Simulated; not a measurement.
# Pt: a two-dimensional strain map, part 3 of 3

This session takes Pt and sets out to map the energy over biaxial and axial strain.

DFT r2SCAN, scalar-relativistic, plane waves, PAW. Earlier steps stand in the parts before.

## (20) p = 0.025, q = 0.000

The COD entry's cell or inner coordinates are ideal or old and differ from later refinements, so a difference from it is no clean test against experiment.

Input file input.yaml:

```yaml
crystal:
  lattice:
    - [0.0, 2.0068475, 1.9579]
    - [2.0068475, 0.0, 1.9579]
    - [2.0068475, 2.0068475, 0.0]
  atoms:
    - { symbol: Pt, position: [0.0, 0.0, 0.0] }
basis:
  ecutwfc: 500
kpoints:
  mp_grid: { grid: [20, 20, 20] }
hamiltonian:
  xc: r2scan
scf:
  occupations: { method: gaussian, width: 0.15 }
output:
  forces: true
  stress: true
  eigenvalues: true
```

Launch:

```bash
dft run input.yaml --threads 1 --pin off --max-ram 2560MiB --backend cpu --events-out ev --progress --plain --runs-dir out
```

Log (excerpt; [...] marks lines left out):

```text
[...]
SCF converged after 6 iterations
Free energy (F): -12536.785013 eV
[...]
E sigma→0 (E₀):  -12536.775166 eV
Entropy (-TS):   -0.019693 eV (-19.693 meV/atom)
Fermi energy:    21.777593 eV
[...]
--- Forces (eV/Å), atoms counted from 1 ---
  atom   1  Pt     0.00000000    -0.00000000    -0.00000000
[...]
--- Stress (GPa, compression-positive) ---
       -8.072003       0.000000       0.000000
        0.000000      -8.072003       0.000000
        0.000000       0.000000      -6.496173
  P = ⅓ Tr σ = -7.5467 GPa (-75.467 kbar)
--- Band table (eV; the first three rows and the last of 641) ---
  k-point 0: bands = ["-78.6056", "-32.0087", "-32.0087", "-32.0084", "11.8109", "18.0443", "18.0443", "18.3168", "19.9812", "20.2898", "37.2483", "41.9448", "41.9448"]
[...]
```

Run time: 26 s. Hardware: 1 thread of Intel Xeon at 2.50GHz (Skylake/Cascade Lake), shared host; peak memory 0.51 GiB.

## (21) At p = 0.025, q = 0.050

input.yaml: that of step 20 with these lines changed.

```diff
@@ -2,4 +2,4 @@
   lattice:
-    - [0.0, 2.0068475, 1.9579]
-    - [2.0068475, 0.0, 1.9579]
+    - [0.0, 2.0068475, 2.055795]
+    - [2.0068475, 0.0, 2.055795]
     - [2.0068475, 2.0068475, 0.0]
```

Launch:

```bash
dft run input.yaml --threads 1 --pin off --max-ram 2560MiB --backend cpu --events-out ev --progress --plain --runs-dir out
```

Log (excerpt; [...] marks lines left out):

```text
Warning: RAYON_NUM_THREADS=1 ignored (pool sized by the plan → 1); use --threads N
[...]
[... 3 set-up lines as earlier in the session ...]
[...]
Crystal: 1 atoms, lattice volume = 16.559 Å³
Basis set: ecut = 500 eV, 411 PW (Γ), exchange–correlation on 96×96×96 points (64 copies of the dense FFT grid, shifted against one another)
[...]
--- Forces (eV/Å), atoms counted from 1 ---
  atom   1  Pt     0.00000000     0.00000000     0.00000000
[...]
--- Stress (GPa, compression-positive) ---
      -16.677014       0.000000       0.000000
        0.000000     -16.677014       0.000000
        0.000000       0.000000     -18.246714
  P = ⅓ Tr σ = -17.2002 GPa (-172.002 kbar)
--- Band table (eV; the first three rows and the last of 641) ---
  k-point 0: bands = ["-79.8362", "-33.2674", "-33.2669", "-33.2669", "10.9369", "16.8353", "17.0930", "17.0930", "18.7029", "18.9916", "35.9386", "40.2140", "40.7254"]
[...]
```

Run time: 30 s. Hardware: 1 thread of Intel Xeon at 2.50GHz (Skylake/Cascade Lake), shared host; peak memory 0.51 GiB.

## (22) At p = 0.050, q = -0.025

input.yaml: that of step 21 with these lines changed.

```diff
@@ -2,5 +2,5 @@
   lattice:
-    - [0.0, 2.0068475, 2.055795]
-    - [2.0068475, 0.0, 2.055795]
-    - [2.0068475, 2.0068475, 0.0]
+    - [0.0, 2.055795, 1.9089525]
+    - [2.055795, 0.0, 1.9089525]
+    - [2.055795, 2.055795, 0.0]
   atoms:
```

Launch:

```bash
dft run input.yaml --threads 1 --pin off --max-ram 2560MiB --backend cpu --events-out ev --progress --plain --runs-dir out
```

Log (excerpt; [...] marks lines left out):

```text
[...]
SCF converged after 6 iterations
Free energy (F): -12536.754300 eV
[...]
E sigma→0 (E₀):  -12536.744418 eV
Entropy (-TS):   -0.019764 eV (-19.764 meV/atom)
Fermi energy:    21.084028 eV
[...]
--- Forces (eV/Å), atoms counted from 1 ---
  atom   1  Pt     0.00000000     0.00000000     0.00000000
[...]
--- Stress (GPa, compression-positive) ---
      -13.115137       0.000000       0.000000
        0.000000     -13.115137       0.000000
        0.000000       0.000000     -10.028261
  P = ⅓ Tr σ = -12.0862 GPa (-120.862 kbar)
--- Band table (eV; the first three rows and the last of 641) ---
  k-point 0: bands = ["-79.1860", "-32.6069", "-32.5999", "-32.5999", "11.3988", "17.3712", "17.3712", "18.1334", "19.0710", "19.9147", "36.7167", "40.8283", "40.8283"]
[...]
```

Wall time 25 s (1 thread of Intel Xeon at 2.50GHz (Skylake/Cascade Lake), shared host); peak memory 0.5 GiB.

## (23) Point p = 0.050, q = 0.025

input.yaml: that of step 22 with these lines changed.

```diff
@@ -2,4 +2,4 @@
   lattice:
-    - [0.0, 2.055795, 1.9089525]
-    - [2.055795, 0.0, 1.9089525]
+    - [0.0, 2.055795, 2.0068475]
+    - [2.055795, 0.0, 2.0068475]
     - [2.055795, 2.055795, 0.0]
```

Launch:

```bash
dft run input.yaml --threads 1 --pin off --max-ram 2560MiB --backend cpu --events-out ev --progress --plain --runs-dir out
```

Log (excerpt; [...] marks lines left out):

```text
Warning: RAYON_NUM_THREADS=1 ignored (pool sized by the plan → 1); use --threads N
[...]
[... 3 set-up lines as earlier in the session ...]
[...]
Crystal: 1 atoms, lattice volume = 16.963 Å³
Basis set: ecut = 500 eV, 411 PW (Γ), exchange–correlation on 96×96×96 points (64 copies of the dense FFT grid, shifted against one another)
[...]
--- Forces (eV/Å), atoms counted from 1 ---
  atom   1  Pt     0.00000000     0.00000000    -0.00000000
[...]
--- Stress (GPa, compression-positive) ---
      -21.355864       0.000000       0.000000
        0.000000     -21.355864      -0.000000
        0.000000      -0.000000     -20.307714
  P = ⅓ Tr σ = -21.0065 GPa (-210.065 kbar)
--- Band table (eV; the first three rows and the last of 641) ---
  k-point 0: bands = ["-80.4217", "-33.8661", "-33.8644", "-33.8644", "10.5237", "16.3884", "16.3884", "16.6294", "18.1006", "18.3661", "35.3089", "39.6216", "39.6216"]
[...]
```

Run time: 25 s. Hardware: 1 thread of Intel Xeon at 2.50GHz (Skylake/Cascade Lake), shared host; peak memory 0.51 GiB.

## (24) Point p = -0.025, q = -0.025

input.yaml: that of step 23 with these lines changed.

```diff
@@ -2,5 +2,5 @@
   lattice:
-    - [0.0, 2.055795, 2.0068475]
-    - [2.055795, 0.0, 2.0068475]
-    - [2.055795, 2.055795, 0.0]
+    - [0.0, 1.9089525, 1.9089525]
+    - [1.9089525, 0.0, 1.9089525]
+    - [1.9089525, 1.9089525, 0.0]
   atoms:
```

Launch:

```bash
dft run input.yaml --threads 1 --pin off --max-ram 2560MiB --backend cpu --events-out ev --progress --plain --runs-dir out
```

Log (excerpt; [...] marks lines left out):

```text
[...]
SCF converged after 6 iterations
Free energy (F): -12536.668294 eV
[...]
E sigma→0 (E₀):  -12536.660354 eV
Entropy (-TS):   -0.015880 eV (-15.880 meV/atom)
Fermi energy:    25.753037 eV
[...]
--- Forces (eV/Å), atoms counted from 1 ---
  atom   1  Pt    -0.00000000     0.00000000    -0.00000000
[...]
--- Stress (GPa, compression-positive) ---
       33.204293      -0.000000       0.000000
        0.000000      33.204293       0.000000
        0.000000       0.000000      33.204293
  P = ⅓ Tr σ = 33.2043 GPa (332.043 kbar)
--- Band table (eV; the first three rows and the last of 256) ---
  k-point 0: bands = ["-75.1398", "-28.4508", "-28.4508", "-28.4508", "14.3089", "21.2762", "21.2762", "21.2762", "23.7575", "23.7575", "40.8191", "46.4519", "46.4519"]
[...]
```

It took 10 s on 1 thread of Intel Xeon at 2.50GHz (Skylake/Cascade Lake), shared host; peak memory 0.38 GiB.

## (25) At p = -0.025, q = 0.025

input.yaml: that of step 24 with these lines changed.

```diff
@@ -2,4 +2,4 @@
   lattice:
-    - [0.0, 1.9089525, 1.9089525]
-    - [1.9089525, 0.0, 1.9089525]
+    - [0.0, 1.9089525, 2.0068475]
+    - [1.9089525, 0.0, 2.0068475]
     - [1.9089525, 1.9089525, 0.0]
```

Launch:

```bash
dft run input.yaml --threads 1 --pin off --max-ram 2560MiB --backend cpu --events-out ev --progress --plain --runs-dir out
```

Log (excerpt; [...] marks lines left out):

```text
[...]
SCF converged after 6 iterations
Free energy (F): -12536.761065 eV
[...]
E sigma→0 (E₀):  -12536.752132 eV
Entropy (-TS):   -0.017866 eV (-17.866 meV/atom)
Fermi energy:    24.093506 eV
[...]
--- Forces (eV/Å), atoms counted from 1 ---
  atom   1  Pt     0.00000000     0.00000000     0.00000000
[...]
--- Stress (GPa, compression-positive) ---
       16.277029       0.000000       0.000000
        0.000000      16.277029       0.000000
        0.000000       0.000000       9.702209
  P = ⅓ Tr σ = 14.0854 GPa (140.854 kbar)
--- Band table (eV; the first three rows and the last of 641) ---
  k-point 0: bands = ["-76.5724", "-29.9313", "-29.9203", "-29.9203", "13.2688", "19.5646", "20.2071", "20.2071", "21.8678", "22.6221", "39.3975", "43.8091", "45.1533"]
[...]
```

Wall time 21 s (1 thread of Intel Xeon at 2.50GHz (Skylake/Cascade Lake), shared host); peak memory 0.49 GiB.

## (26) p = 0.025, q = -0.025

input.yaml: that of step 25 with these lines changed.

```diff
@@ -2,5 +2,5 @@
   lattice:
-    - [0.0, 1.9089525, 2.0068475]
-    - [1.9089525, 0.0, 2.0068475]
-    - [1.9089525, 1.9089525, 0.0]
+    - [0.0, 2.0068475, 1.9089525]
+    - [2.0068475, 0.0, 1.9089525]
+    - [2.0068475, 2.0068475, 0.0]
   atoms:
```

Launch:

```bash
dft run input.yaml --threads 1 --pin off --max-ram 2560MiB --backend cpu --events-out ev --progress --plain --runs-dir out
```

Log (excerpt; [...] marks lines left out):

```text
[...]
SCF converged after 6 iterations
Free energy (F): -12536.792104 eV
[...]
E sigma→0 (E₀):  -12536.782775 eV
Entropy (-TS):   -0.018659 eV (-18.659 meV/atom)
Fermi energy:    22.528744 eV
[...]
--- Forces (eV/Å), atoms counted from 1 ---
  atom   1  Pt     0.00000000     0.00000000     0.00000000
[...]
--- Stress (GPa, compression-positive) ---
       -2.202312       0.000000       0.000000
        0.000000      -2.202312       0.000000
        0.000000       0.000000       0.920892
  P = ⅓ Tr σ = -1.1612 GPa (-11.612 kbar)
--- Band table (eV; the first three rows and the last of 641) ---
  k-point 0: bands = ["-77.9389", "-31.3258", "-31.3257", "-31.3257", "12.2871", "18.5654", "18.5654", "19.1255", "20.4999", "21.1356", "37.9812", "42.5657", "42.5657"]
[...]
```

Wall time 24 s (1 thread of Intel Xeon at 2.50GHz (Skylake/Cascade Lake), shared host); peak memory 0.5 GiB.

## (27) Point p = 0.025, q = 0.025

input.yaml: that of step 26 with these lines changed.

```diff
@@ -2,4 +2,4 @@
   lattice:
-    - [0.0, 2.0068475, 1.9089525]
-    - [2.0068475, 0.0, 1.9089525]
+    - [0.0, 2.0068475, 2.0068475]
+    - [2.0068475, 0.0, 2.0068475]
     - [2.0068475, 2.0068475, 0.0]
```

Launch:

```bash
dft run input.yaml --threads 1 --pin off --max-ram 2560MiB --backend cpu --events-out ev --progress --plain --runs-dir out
```

Log (excerpt; [...] marks lines left out):

```text
Warning: RAYON_NUM_THREADS=1 ignored (pool sized by the plan → 1); use --threads N
[...]
[... 3 set-up lines as earlier in the session ...]
[...]
Crystal: 1 atoms, lattice volume = 16.165 Å³
Basis set: ecut = 500 eV, 411 PW (Γ), exchange–correlation on 96×96×96 points (64 copies of the dense FFT grid, shifted against one another)
[...]
--- Forces (eV/Å), atoms counted from 1 ---
  atom   1  Pt    -0.00000000     0.00000000     0.00000000
[...]
--- Stress (GPa, compression-positive) ---
      -12.846688       0.000000       0.000000
        0.000000     -12.846688      -0.000000
        0.000000      -0.000000     -12.846688
  P = ⅓ Tr σ = -12.8467 GPa (-128.467 kbar)
--- Band table (eV; the first three rows and the last of 256) ---
  k-point 0: bands = ["-79.2374", "-32.6549", "-32.6549", "-32.6549", "11.3614", "17.5546", "17.5546", "17.5546", "19.4786", "19.4786", "36.5691", "41.3319", "41.3319"]
[...]
```

Run time: 11 s. Hardware: 1 thread of Intel Xeon at 2.50GHz (Skylake/Cascade Lake), shared host; peak memory 0.42 GiB.

## (28) The scan collected

Energy above the undisturbed cell in meV/atom; points alike by symmetry are filled in, and a dash was not computed:

| p \ q | -0.050 | -0.025 | 0.000 | 0.025 | 0.050 |
| --- | --- | --- | --- | --- | --- |
| -0.050 | 465.5 | 328.3 | 227.5 | 157.9 | 114.7 |
| -0.025 | 214.7 | 125.0 | 65.5 | 32.2 | 21.0 |
| 0.000 | 72.0 | 23.8 | 0.0 | -2.4 | 13.3 |
| 0.025 | 13.8 | 1.2 | 8.3 | 32.3 | 70.7 |
| 0.050 | 21.4 | 39.0 | 72.3 | 118.8 | 176.5 |

Pressure in GPa:

| p \ q | -0.050 | -0.025 | 0.000 | 0.025 | 0.050 |
| --- | --- | --- | --- | --- | --- |
| -0.050 | 74.4 | 59.1 | 46.1 | 35.0 | 25.6 |
| -0.025 | 45.4 | 33.2 | 22.8 | 14.1 | 6.7 |
| 0.000 | 23.3 | 13.6 | 5.4 | -1.5 | -7.2 |
| 0.025 | 6.5 | -1.2 | -7.5 | -12.8 | -17.2 |
| 0.050 | -6.2 | -12.1 | -17.0 | -21.0 | -24.3 |

## (29) Summary of results

This closing draws on all 3 parts.

```
                         quantity                                        value
                    highest point  465.5 meV/atom at (p, q) = (-0.050, -0.050)
lowest point away from the origin              -2.4 meV/atom at (0.000, 0.025)
```

In words: Of the points run, the lowest is (0.000, 0.025), 2.4 meV/atom below the undisturbed cell, which was taken as given and not relaxed at this level. At |p| = |q| = 0.050, points where p and q have the same sign cost 321.0 meV/atom on average, those of opposite sign 68.0: stretching in the plane is cheaper with a contraction along z. The runs treat Pt without spin-orbit coupling.
